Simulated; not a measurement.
The system is ZrB.

```xyz
2
Lattice="0.0000 2.3250 2.3250 2.3250 0.0000 2.3250 2.3250 2.3250 0.0000" Properties=species:S:1:pos:R:3 pbc="T T T"
Zr    0.0000    0.0000    0.0000
B     2.3250    2.3250    2.3250
```

| Property | Result |
| --- | --- |
| Program | unnamed code |
| Task | relaxation of cell and atoms |
| Functional | B3LYP |
| Potentials or basis | built-in PAW |
| Cutoff | 420 eV (not typed: the program's choice for these potentials) |
| k mesh | 5 × 5 × 5 |
| Occupations | fermi-dirac, width 0.05 eV |
| Spin | no spin polarisation |

At the start: volume 12.57 Å³/atom.

Task: How do energy, volume and symmetry change on relaxing?

Result: It ends after 7 steps and the volume is 15.03 Å³/atom (+19.6 %); space group Fm-3m (No. 225, to 0.05 Å).

The path:
| step | energy change (eV) | largest force (eV/Å) | volume (Å³) |
| --- | --- | --- | --- |
| 1 | 0.0000 | 0.0000 | 25.14 |
| 2 | -0.5143 | 0.0000 | 28.99 |
| 3 | -0.5319 | 0.0000 | 29.80 |
| 4 | -0.5327 | 0.0000 | 30.03 |
| 5 | -0.5388 | 0.0000 | 30.03 |
| 6 | -0.5388 | 0.0000 | 30.07 |
| 7 | -0.5389 | 0.0000 | 30.07 |

Final structure:
```
Zr B
1.0
     0.00000    2.46803    2.46803
     2.46803    0.00000    2.46803
     2.46803    2.46803    0.00000
Zr B
1 1
Direct
  0.00000 0.00000 0.00000
  0.50000 0.50000 0.50000
```

Caveat: the k mesh is coarse (spacing up to 0.47 Å⁻¹), so the values aren't converged, least of all with exact exchange; the volume moved by over 15 %; the plane-wave basis is chosen anew once the cell has moved, so the energies of steps on either side of that aren't comparable; the volume moved by +20 % from the deposited cell, more than functionals usually miss; the PAW data sets come from PBE, with cores solved anew for the run's functional, which leaves a small shift of forces and pressure.

Run time: the B3LYP cell relaxation behind this (2 atoms in its input) took 57 s (wall time) on one NVIDIA H100 GPU, with 2 threads of AMD EPYC 7R13 (Zen 3). The host was shared, so the time is rough. The program was a development build.
